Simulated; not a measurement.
# Al3Ni2: substituted relatives, part 4 of 4

What happens to the structure of Al3Ni2 under Ni → Pd; Al → B, Ni → Pt? Each swap replaces an element on all its sites; cell and atoms are relaxed again.

DFT PBEsol, scalar-relativistic, plane waves, PAW. The steps go on from the part before.

### 9 Relaxing cell and atoms (B3Pt2)

Contents of input.yaml:

```yaml
crystal:
  lattice:
    - [3.2096470418, 0.0, 0.0]
    - [-1.6048235209, 2.7796358754, 0.0]
    - [0.0, 0.0, 5.8887802729]
  atoms:
    - { symbol: B, position: [0.0, 0.0, 0.0] }
    - { symbol: B, position: [0.3333333333, 0.6666666667, 0.5590207241] }
    - { symbol: B, position: [0.6666666667, 0.3333333333, 0.4409792759] }
    - { symbol: Pt, position: [0.3333333333, 0.6666666667, 0.2036344168] }
    - { symbol: Pt, position: [0.6666666667, 0.3333333333, 0.7963655832] }
basis:
  ecutwfc: 420
kpoints:
  mp_grid: { grid: [12, 12, 6] }
hamiltonian:
  xc: pbesol
scf:
  occupations: { method: gaussian, width: 0.1 }
output:
  forces: true
  stress: true
  eigenvalues: true
relax:
  adjacent_minimum: "off"
  f_tol: 0.01
  max_steps: 60
  cell: { stress_tol: 0.1 }
```

Launch:

```console
> dft run input.yaml --threads 1 --pin off --max-ram 2560MiB --backend cpu --events-out ev --progress --plain --runs-dir out
```

What it wrote:

```text
Warning: RAYON_NUM_THREADS=1 ignored (pool sized by the plan → 1); use --threads N
Engine: dft, x86_64-unknown-linux-gnu
Pseudopotentials: kind: paw
Pseudopotential: B, paw, valence charge 3, recommended cutoff 420 eV (normal), B.paw
Pseudopotential: Pt, paw, valence charge 18, recommended cutoff 420 eV (normal), Pt.paw
Functional definition: PBEsol
  exchange = pbesol_x
  correlation = pbesol_c
Crystal: 5 atoms, lattice volume = 52.538 Å³
Basis set: ecut = 420 eV, 1063 PW (Γ), exchange–correlation on 48×48×80 points (8 copies of the dense FFT grid, shifted against one another)
Bands: 28, of which v1, the nominal top of the filled ones, is band 23 counted from 1 (22 counted from 0)
Symmetry: 12 space group operations
Space group: P-3m1 (ITA 164), of the structure as read, at distance tolerance 3.7e-5 Å
k-points: 100 of 864
Non-local potential: B, projectors of the file, l = 0: 2, l = 1: 2, l = 2: 1
Non-local potential: Pt, projectors of the file, l = 0: 3, l = 1: 2, l = 2: 2, l = 3: 1
PAW form: soft (Blöchl's): semilocal exchange-correlation on the pseudo side does not see the compensation charge
PAW frozen core: B, regenerated for the run's functional, and the local potential with it (the file was generated under x = pbe(κ = 0.804, μ = 0.2195149727645171), c = pbe(β = 0.06672455060314922))
PAW frozen core: Pt, regenerated for the run's functional, and the local potential with it (the file was generated under x = pbe(κ = 0.804, μ = 0.2195149727645171), c = pbe(β = 0.06672455060314922))
PAW one-centre angular grid: B, 110 points (default); XC on 64 Gauss nodes
PAW one-centre angular grid: Pt, 590 points (default); XC on 64 Gauss nodes
Initial density: superposition of atomic densities (neutral atoms: chi_scale 0, normalization atom), corrected by the library's trained network
Initial wavefunctions: pseudopotential atomic-orbital guess
Functional: x = pbesol(κ = 0.804, μ = 0.12345679012345678), c = pbesol(β = 0.046)
SCF iter   1: F=—  HF=-25224.650763 eV  |F-HF|=—  |Δ(HF+E_count)|=         —  Δρ=7.14e-3  dr2=2.36e-2  ethr=1.77e-3  ⟨swp⟩=5.7  Hψ=11271  notcnv=0
preconditioner: auto → Kerker (q_TF=auto, 2.659 Å⁻¹)  [metal: Δε(μ)=0.040 eV  Ē_g=9.074 eV  σ=0.100 eV  W_gap=0.22  n_scr=22 (ndim 8)  ℏωp=27.6 eV  f_vac=0.000  D(μ)=1.67/eV (n_scr^D=10)]
SCF iter   2: F=—  HF=-25224.646889 eV  |F-HF|=—  |Δ(HF+E_count)|=   3.87e-3  Δρ=4.14e-3  dr2=7.74e-3  ethr=5.25e-5  ⟨swp⟩=1.5  Hψ=3818  notcnv=0
SCF iter   3: F=—  HF=-25224.644588 eV  |F-HF|=—  |Δ(HF+E_count)|=   2.30e-3  Δρ=6.55e-4  dr2=2.36e-4  ethr=1.72e-5  ⟨swp⟩=2.0  Hψ=4006  notcnv=0
SCF iter   4: F=—  HF=-25224.644550 eV  |F-HF|=—  |Δ(HF+E_count)|=   3.84e-5  Δρ=2.42e-4  dr2=3.63e-5  ethr=5.24e-7  ⟨swp⟩=2.6  Hψ=4035  notcnv=0
SCF iter   5: F=—  HF=-25224.644540 eV  |F-HF|=—  |Δ(HF+E_count)|=   9.48e-6  Δρ=6.65e-5  dr2=3.47e-6  ethr=8.08e-8  ⟨swp⟩=2.0  Hψ=3689  notcnv=0
SCF iter   6: F=—  HF=-25224.644540 eV  |F-HF|=—  |Δ(HF+E_count)|=   3.00e-7  Δρ=1.69e-5  dr2=3.35e-7  ethr=7.70e-9  ⟨swp⟩=2.3  Hψ=3471  notcnv=0
SCF iter   7: F=-25224.644540 eV  HF=-25224.644540 eV  |F-HF|=5.25e-9  |Δ(HF+E_count)|=   1.16e-8  Δρ=4.60e-6  dr2=1.39e-8  ethr=2.22e-10  ⟨swp⟩=7.1  Hψ=10314  notcnv=0
SCF 1 converged in 7 iterations: F = -25224.644540 eV  dr2 = 1.39e-8
relax step   1: F+E_penalty+E_count = -25224.64454048 eV  Δ(F+E_penalty+E_count) = +0.000e0 eV  max|allowed force component| = 1.237e-1 eV/Å  Δτ_max = 0.0000 Å  P = +0.450 GPa  Ω = 52.538 Å³  (7 SCF iters, dr2 threshold 1.00e-7 eV, accepted)
Crystal: 5 atoms, lattice volume = 52.664 Å³
Initial density: handed on by an earlier stage of this run
Initial wavefunctions: those handed on with the density
iter 1 solved again at ethr=1.10e-6 eV; its pass at ethr=3.10e-3 eV (dr2=4.93e-4 eV) is discarded
SCF iter   1: F=—  HF=-25224.646643 eV  |F-HF|=—  |Δ(HF+E_count)|=         —  Δρ=1.40e-3  dr2=5.24e-4  ethr=1.10e-6  ⟨swp⟩=2.3  Hψ=12762  notcnv=0
preconditioner: auto → Kerker (q_TF=auto, 2.658 Å⁻¹)  [metal: Δε(μ)=0.024 eV  Ē_g=9.042 eV  σ=0.100 eV  W_gap=0.14  n_scr=22 (ndim 8)  ℏωp=27.6 eV  f_vac=0.000  D(μ)=1.69/eV (n_scr^D=10)]
SCF iter   2: F=—  HF=-25224.646527 eV  |F-HF|=—  |Δ(HF+E_count)|=   1.17e-4  Δρ=7.17e-4  dr2=1.37e-4  ethr=1.10e-6  ⟨swp⟩=2.0  Hψ=4151  notcnv=0
SCF iter   3: F=—  HF=-25224.646480 eV  |F-HF|=—  |Δ(HF+E_count)|=   4.66e-5  Δρ=1.44e-4  dr2=1.36e-5  ethr=3.05e-7  ⟨swp⟩=2.4  Hψ=4262  notcnv=0
SCF iter   4: F=—  HF=-25224.646476 eV  |F-HF|=—  |Δ(HF+E_count)|=   3.65e-6  Δρ=3.49e-5  dr2=9.78e-7  ethr=3.02e-8  ⟨swp⟩=2.1  Hψ=3876  notcnv=0
SCF iter   5: F=-25224.646476 eV  HF=-25224.646476 eV  |F-HF|=2.83e-8  |Δ(HF+E_count)|=   1.28e-7  Δρ=9.61e-6  dr2=8.34e-8  ethr=1.11e-9  ⟨swp⟩=4.4  Hψ=9706  notcnv=0
SCF 2 converged in 5 iterations: F = -25224.646476 eV  dr2 = 8.34e-8
relax step   2: F+E_penalty+E_count = -25224.64647608 eV  Δ(F+E_penalty+E_count) = -1.936e-3 eV  max|allowed force component| = 9.612e-2 eV/Å  Δτ_max = 0.0054 Å  P = -0.120 GPa  Ω = 52.664 Å³  energy of the carried Pulay correction = -1.166e-4 eV  (5 SCF iters, dr2 threshold 5.00e-7 eV, accepted)
Crystal: 5 atoms, lattice volume = 52.711 Å³
iter 1 solved again at ethr=1.41e-5 eV; its pass at ethr=3.10e-3 eV (dr2=6.34e-3 eV) is discarded
SCF iter   1: F=—  HF=-25224.652532 eV  |F-HF|=—  |Δ(HF+E_count)|=         —  Δρ=4.46e-3  dr2=6.58e-3  ethr=1.41e-5  ⟨swp⟩=1.9  Hψ=11425  notcnv=0
preconditioner: auto → Kerker (q_TF=auto, 2.657 Å⁻¹)  [metal: Δε(μ)=0.036 eV  Ē_g=9.040 eV  σ=0.100 eV  W_gap=0.20  n_scr=22 (ndim 8)  ℏωp=27.5 eV  f_vac=0.000  D(μ)=2.00/eV (n_scr^D=22)]
SCF iter   2: F=—  HF=-25224.651379 eV  |F-HF|=—  |Δ(HF+E_count)|=   1.15e-3  Δρ=2.45e-3  dr2=2.51e-3  ethr=1.41e-5  ⟨swp⟩=1.0  Hψ=2800  notcnv=0
SCF iter   3: F=—  HF=-25224.650657 eV  |F-HF|=—  |Δ(HF+E_count)|=   7.22e-4  Δρ=2.79e-4  dr2=4.74e-5  ethr=5.59e-6  ⟨swp⟩=2.0  Hψ=4001  notcnv=0
SCF iter   4: F=—  HF=-25224.650642 eV  |F-HF|=—  |Δ(HF+E_count)|=   1.53e-5  Δρ=1.03e-4  dr2=9.10e-6  ethr=1.05e-7  ⟨swp⟩=2.3  Hψ=4179  notcnv=0
SCF iter   5: F=—  HF=-25224.650640 eV  |F-HF|=—  |Δ(HF+E_count)|=   1.25e-6  Δρ=3.41e-5  dr2=8.63e-7  ethr=2.02e-8  ⟨swp⟩=2.6  Hψ=4183  notcnv=0
SCF iter   6: F=-25224.650640 eV  HF=-25224.650640 eV  |F-HF|=2.10e-8  |Δ(HF+E_count)|=   4.17e-8  Δρ=9.40e-6  dr2=7.28e-8  ethr=1.11e-9  ⟨swp⟩=4.9  Hψ=10460  notcnv=0
SCF 3 converged in 6 iterations: F = -25224.650640 eV  dr2 = 7.28e-8
relax step   3: F+E_penalty+E_count = -25224.65064020 eV  Δ(F+E_penalty+E_count) = -4.164e-3 eV  max|allowed force component| = 8.252e-2 eV/Å  Δτ_max = 0.0185 Å  P = -0.163 GPa  Ω = 52.711 Å³  energy of the carried Pulay correction = -1.605e-4 eV  (6 SCF iters, dr2 threshold 5.00e-7 eV, accepted)
[... 10 lines left out ...]
relax step   4: F+E_penalty+E_count = -25224.65666452 eV  Δ(F+E_penalty+E_count) = -6.024e-3 eV  max|allowed force component| = 3.776e-2 eV/Å  Δτ_max = 0.0288 Å  P = -0.328 GPa  Ω = 52.802 Å³  energy of the carried Pulay correction = -2.436e-4 eV  (6 SCF iters, dr2 threshold 5.00e-7 eV, accepted)
[... 13 lines left out ...]
relax step   5: F+E_penalty+E_count = -25224.39411559 eV  Δ(F+E_penalty+E_count) = +2.625e-1 eV  max|allowed force component| = 2.047e0 eV/Å  Δτ_max = 0.1995 Å  P = +9.858 GPa  Ω = 53.055 Å³  energy of the carried Pulay correction = -4.762e-4 eV  (8 SCF iters, dr2 threshold 5.00e-7 eV, rejected (line search))
[... 14 lines left out ...]
relax step   6: F+E_penalty+E_count = -25224.66109032 eV  Δ(F+E_penalty+E_count) = -4.426e-3 eV  max|allowed force component| = 5.650e-2 eV/Å  Δτ_max = 0.0180 Å  P = -1.095 GPa  Ω = 52.931 Å³  energy of the carried Pulay correction = -3.625e-4 eV  (10 SCF iters, accepted)
[... 12 lines left out ...]
relax step   7: F+E_penalty+E_count = -25224.66484930 eV  Δ(F+E_penalty+E_count) = -3.759e-3 eV  max|allowed force component| = 1.298e-1 eV/Å  Δτ_max = 0.0624 Å  P = +0.434 GPa  Ω = 52.745 Å³  energy of the carried Pulay correction = -1.918e-4 eV  (7 SCF iters, dr2 threshold 5.00e-7 eV, accepted)
[... 10 lines left out ...]
relax step   8: F+E_penalty+E_count = -25224.66693931 eV  Δ(F+E_penalty+E_count) = -2.090e-3 eV  max|allowed force component| = 6.705e-2 eV/Å  Δτ_max = 0.0158 Å  P = +0.285 GPa  Ω = 52.907 Å³  energy of the carried Pulay correction = -3.409e-4 eV  (5 SCF iters, dr2 threshold 5.00e-7 eV, accepted)
[... 10 lines left out ...]
relax step   9: F+E_penalty+E_count = -25224.66802179 eV  Δ(F+E_penalty+E_count) = -1.082e-3 eV  max|allowed force component| = 6.156e-3 eV/Å  Δτ_max = 0.0118 Å  P = +0.039 GPa  Ω = 52.831 Å³  energy of the carried Pulay correction = -2.703e-4 eV  (6 SCF iters, dr2 threshold 5.00e-7 eV, accepted)
Basis set: ecut = 420 eV, 1041 PW (Γ), exchange–correlation on 48×48×90 points (8 copies of the dense FFT grid, shifted against one another)
Initial wavefunctions: pseudopotential atomic-orbital guess (no wavefunctions were taken with the density)
iter 1 solved again at ethr=7.29e-8 eV; its pass at ethr=3.10e-3 eV (dr2=3.28e-5 eV) is discarded
SCF iter   1: F=—  HF=-25224.668652 eV  |F-HF|=—  |Δ(HF+E_count)|=         —  Δρ=1.03e-4  dr2=6.47e-7  ethr=7.29e-8  ⟨swp⟩=3.7  Hψ=18269  notcnv=0
preconditioner: auto → Kerker (q_TF=auto, 2.656 Å⁻¹)  [metal: Δε(μ)=0.008 eV  Ē_g=9.042 eV  σ=0.100 eV  W_gap=0.04  n_scr=22 (ndim 8)  ℏωp=27.5 eV  f_vac=0.000  D(μ)=2.35/eV (n_scr^D=22)]
SCF iter   2: F=—  HF=-25224.668654 eV  |F-HF|=—  |Δ(HF+E_count)|=   2.79e-6  Δρ=5.30e-5  dr2=1.77e-7  ethr=1.44e-9  ⟨swp⟩=2.2  Hψ=3896  notcnv=0
SCF iter   3: F=—  HF=-25224.668655 eV  |F-HF|=—  |Δ(HF+E_count)|=   5.03e-7  Δρ=4.43e-6  dr2=8.60e-9  ethr=3.94e-10  ⟨swp⟩=2.4  Hψ=5079  notcnv=0
SCF iter   4: F=—  HF=-25224.668655 eV  |F-HF|=—  |Δ(HF+E_count)|=  8.22e-10  Δρ=1.47e-6  dr2=2.54e-9  ethr=1.91e-11  ⟨swp⟩=2.0  Hψ=4242  notcnv=0
SCF iter   5: F=—  HF=-25224.668655 eV  |F-HF|=—  |Δ(HF+E_count)|=  2.07e-10  Δρ=5.51e-7  dr2=2.19e-10  ethr=5.65e-12  ⟨swp⟩=2.1  Hψ=4201  notcnv=0
SCF iter   6: F=-25224.668655 eV  HF=-25224.668655 eV  |F-HF|=3.64e-12  |Δ(HF+E_count)|=  3.64e-12  Δρ=1.11e-7  dr2=6.21e-12  ethr=1.00e-12  ⟨swp⟩=4.0  Hψ=8884  notcnv=0
SCF 10 converged in 6 iterations: F = -25224.668655 eV  dr2 = 6.21e-12
relax step  10: F+E_penalty+E_count = -25224.66865482 eV  Δ(F+E_penalty+E_count) = -6.330e-4 eV  max|allowed force component| = 6.711e-3 eV/Å  Δτ_max = 0.0000 Å  P = +0.052 GPa  Ω = 52.831 Å³  stress off target by 7.37e-2 GPa  SCF on the basis re-selected at this cell (its energy is not comparable with the rows above)  (6 SCF iters)
basis re-selected at this cell: Δ(F+E_penalty+E_count) = -6.330e-4 eV, ΔP = +0.013 GPa vs the last step (what re-selecting the basis moved, of the pressure what is left beyond the Pulay correction that the steps carried, after the strain that the cell walked since its last selection, with what the two solves' SCF thresholds leave and, on support functions, any second-order correction that the steps lacked; it is no measure of the basis error at this ecutwfc). The dense FFT grid was sized anew with the basis: this SCF ran on 24×24×45 points, the steps before it on 24×24×40, so part of this shift can come from that change (see relax.cell in the input reference). This SCF's stress stands 7.37e-2 GPa from its target on what of the cell is left free (relax.cell.stress_tol is 1.00e-1 GPa) and its largest allowed force component is 6.71e-3 eV/Å (relax.f_tol is 1.00e-2 eV/Å): within both
SCF converged after 6 iterations
Free energy (F): -25224.668655 eV
Harris-Foulkes:  -25224.668655 eV  (|F-HF|=3.64e-12)
Internal energy: -25224.656916 eV  (E = F + TS)
E sigma→0 (E₀):  -25224.662785 eV
Entropy (-TS):   -0.011739 eV (-2.348 meV/atom)
Fermi energy:    17.788547 eV
--- Per-component energies (eV) ---
  E_band       = -396.466922
  E_kinetic    = 1419.455899
  E_local      = -4169.419903  (includes V_loc(G=0)·N_el)
  E_nonlocal   = 438.908406
  E_hartree    = 1612.244941
  E_xc         = -616.701801
  E_vxc        = -719.322170  (∫ρ·V_xc dr)
  E_paw        = -18859.107791  (= ΣΔE_a)
  E_vpaw       = -590.579452  (= ΣTr[D̂ρ^β])
  E_aug_tail   = 0.000377  (compensation charges beyond the density's cutoff)
  E_ewald      = -5050.655138
  E_core_change = 0.618095  (= ΣΔE_core)
  E_smearing   = -0.011739  (= −TS)
  E_closure    = 0.000000  (closes the sum)
  Σ components = -25224.668655   (vs F -25224.668655, Δ=0.00e0)
--- Forces (eV/Å), atoms counted from 1 ---
  atom   1  B      0.00000000     0.00000000     0.00000000
  atom   2  B      0.00000000    -0.00000000    -0.00671085
  atom   3  B      0.00000000     0.00000000     0.00671085
  atom   4  Pt     0.00000000     0.00000000     0.00571113
  atom   5  Pt    -0.00000000    -0.00000000    -0.00571113
  max |Σ_I F_I| component: 2.59e-31 eV/Å
--- Stress (GPa, compression-positive) ---
        0.041116      -0.000000       0.000000
       -0.000000       0.041116      -0.000000
        0.000000      -0.000000       0.073680
  P = ⅓ Tr σ = 0.0520 GPa (0.520 kbar)
--- Band table (eV; the first three rows and the last of 100) ---
  k-point 0: bands = ["-81.6678", "-81.6608", "-36.1191", "-35.9984", "-35.7797", "-35.7797", "-35.7560", "-35.7560", "4.2674", "7.5164", "8.8259", "11.6103", "11.6103", "12.1495", "12.8951", "13.0297", "13.0297", "13.3108", "13.3108", "14.8801", "14.8801", "18.8220", "18.8220", "19.7135", "22.0967", "22.7133", "22.7133", "24.4822"]
  k-point 1: bands = ["-81.6678", "-81.6608", "-36.1187", "-35.9988", "-35.7797", "-35.7797", "-35.7561", "-35.7561", "4.3925", "7.0060", "9.1623", "11.5562", "11.5562", "12.2774", "12.9648", "13.1174", "13.1174", "13.3474", "13.3474", "14.8495", "14.8495", "18.6410", "18.6410", "19.5172", "22.2236", "23.0217", "23.0217", "24.3988"]
  k-point 2: bands = ["-81.6678", "-81.6608", "-36.1178", "-35.9997", "-35.7796", "-35.7796", "-35.7561", "-35.7561", "4.7586", "6.1657", "9.5219", "11.4654", "11.4654", "12.4776", "13.1390", "13.1390", "13.2109", "13.6133", "13.6133", "14.7251", "14.7251", "18.3397", "18.3397", "19.0999", "22.4934", "23.6286", "23.6286", "24.2266"]
  k-point 99: bands = ["-81.6611", "-81.6611", "-36.0541", "-36.0541", "-35.8495", "-35.8181", "-35.8181", "-35.8044", "8.3365", "8.7129", "8.7129", "10.8607", "11.1954", "11.1954", "12.3745", "12.4322", "12.4322", "12.9916", "15.6216", "15.6216", "16.2543", "16.2543", "17.1605", "18.3759", "21.1029", "21.6008", "21.6008", "24.9953"]
--- Relaxed structure (9 steps of the walk, 8 accepted, 1 SCFs on fresh bases) ---
  F+E_penalty+E_count = -25224.66865482 eV   max|allowed force component| = 6.711e-3 eV/Å   (the final SCF, on the basis selected at the relaxed cell)
  cell:  # Å, volume = 52.8305 Å³
    - [3.172592980922508, 1.8705324480780043e-33, 1.4854228264148858e-33]
    - [-1.586296490461254, 2.7475461173470905, 1.8162852995891185e-18]
    - [6.76284144102174e-33, 3.847879910053777e-18, 6.060739693129367]
  atoms:
    - { symbol: B, position: [-8.663628427197605e-35, -3.926270744603322e-35, 1.4729055896005794e-19] }
    - { symbol: B, position: [0.3333333333333333, 0.6666666666666666, 0.5402254174918524] }
    - { symbol: B, position: [0.6666666666666666, 0.3333333333333333, 0.4597745825081477] }
    - { symbol: Pt, position: [0.3333333333333333, 0.6666666666666666, 0.19048693995026408] }
    - { symbol: Pt, position: [0.6666666666666666, 0.3333333333333333, 0.8095130600497358] }
```

It took 68 s on 1 thread of Oxide Virtual Turin-like (Zen 5), shared host; peak memory 0.47 GiB.

The steps of the relaxation:

```csv
step,energy from step 1 (eV/cell),largest force component (eV/Å),pressure (GPa),volume (Å³)
1,0.0000,0.1237,0.45,52.54
2,-0.0019,0.0961,-0.12,52.66
3,-0.0061,0.0825,-0.16,52.71
4,-0.0121,0.0378,-0.33,52.80
5,0.2504,2.0465,9.86,53.05
6,-0.0166,0.0565,-1.09,52.93
7,-0.0203,0.1298,0.43,52.75
8,-0.0224,0.0670,0.28,52.91
9,-0.0235,0.0062,0.04,52.83
10,-0.0241,0.0067,0.05,52.83
```

Step 1 is the start. Step 10 repeats the geometry before it on a plane-wave basis chosen anew for that cell, so its energy need not be comparable with the rows above. Step 5 was tried and not accepted.

|  | before | after | change |
| --- | --- | --- | --- |
| a (Å) | 3.210 | 3.173 | -1.2 % |
| b (Å) | 3.210 | 3.173 | -1.2 % |
| c (Å) | 5.889 | 6.061 | +2.9 % |
| volume (Å³/atom) | 10.51 | 10.57 | +0.6 % |
| shortest distance (Å) | 1.979 | 1.895 | -4.2 % |
| space group (0.01 Å) | P-3m1 | P-3m1 | same |

The run keeps the 12 symmetry operations of the start, so it could not have lowered the symmetry.

### 10 Side by side

Lengths are those of the vectors of the cell that was run:

```tsv
swap	formula	volume (Å³/atom)	a (Å)	b (Å)	c (Å)	gap (eV)	space group	ΔH_f (eV/atom)
none	Al3Ni2	13.49	4.003	4.003	4.859	metal	P-3m1 (164)	-0.620
Ni → Pd	Al3Pd2	15.78	4.207	4.207	5.146	metal	P-3m1 (164)	-0.786
Al → B, Ni → Pt	B3Pt2	10.57	3.173	3.173	6.061	metal	P-3m1 (164)	0.197
```

Lengths are those of the computed cell. Formation energies count from the elements' standard states in the same functional (gases as molecules), at zero temperature and without zero-point motion.

### 11 Outcome

This closing draws on all 4 parts.

```
               quantity                                                value
       Ni → Pd (Al3Pd2)  15.78 Å³/atom, gap none (metal), ΔH_f -0.79 eV/atom
Al → B, Ni → Pt (B3Pt2)  10.57 Å³/atom, gap none (metal), ΔH_f +0.20 eV/atom
```

In words: The volume per atom runs from -21.7 % (B3Pt2) to +17.0 % (Al3Pd2) against the relaxed parent. All of them are metals at this level. Al3Pd2 has the lowest formation energy in this structure (-0.79 eV/atom). B3Pt2 lies above the elements, so it would not form from them in this structure. A negative value alone does not show stability: other structures and competing compounds were not computed. The runs treat Pt without spin-orbit coupling. The final runs have no spin polarisation, so no magnetic state was tried and one may lie lower.
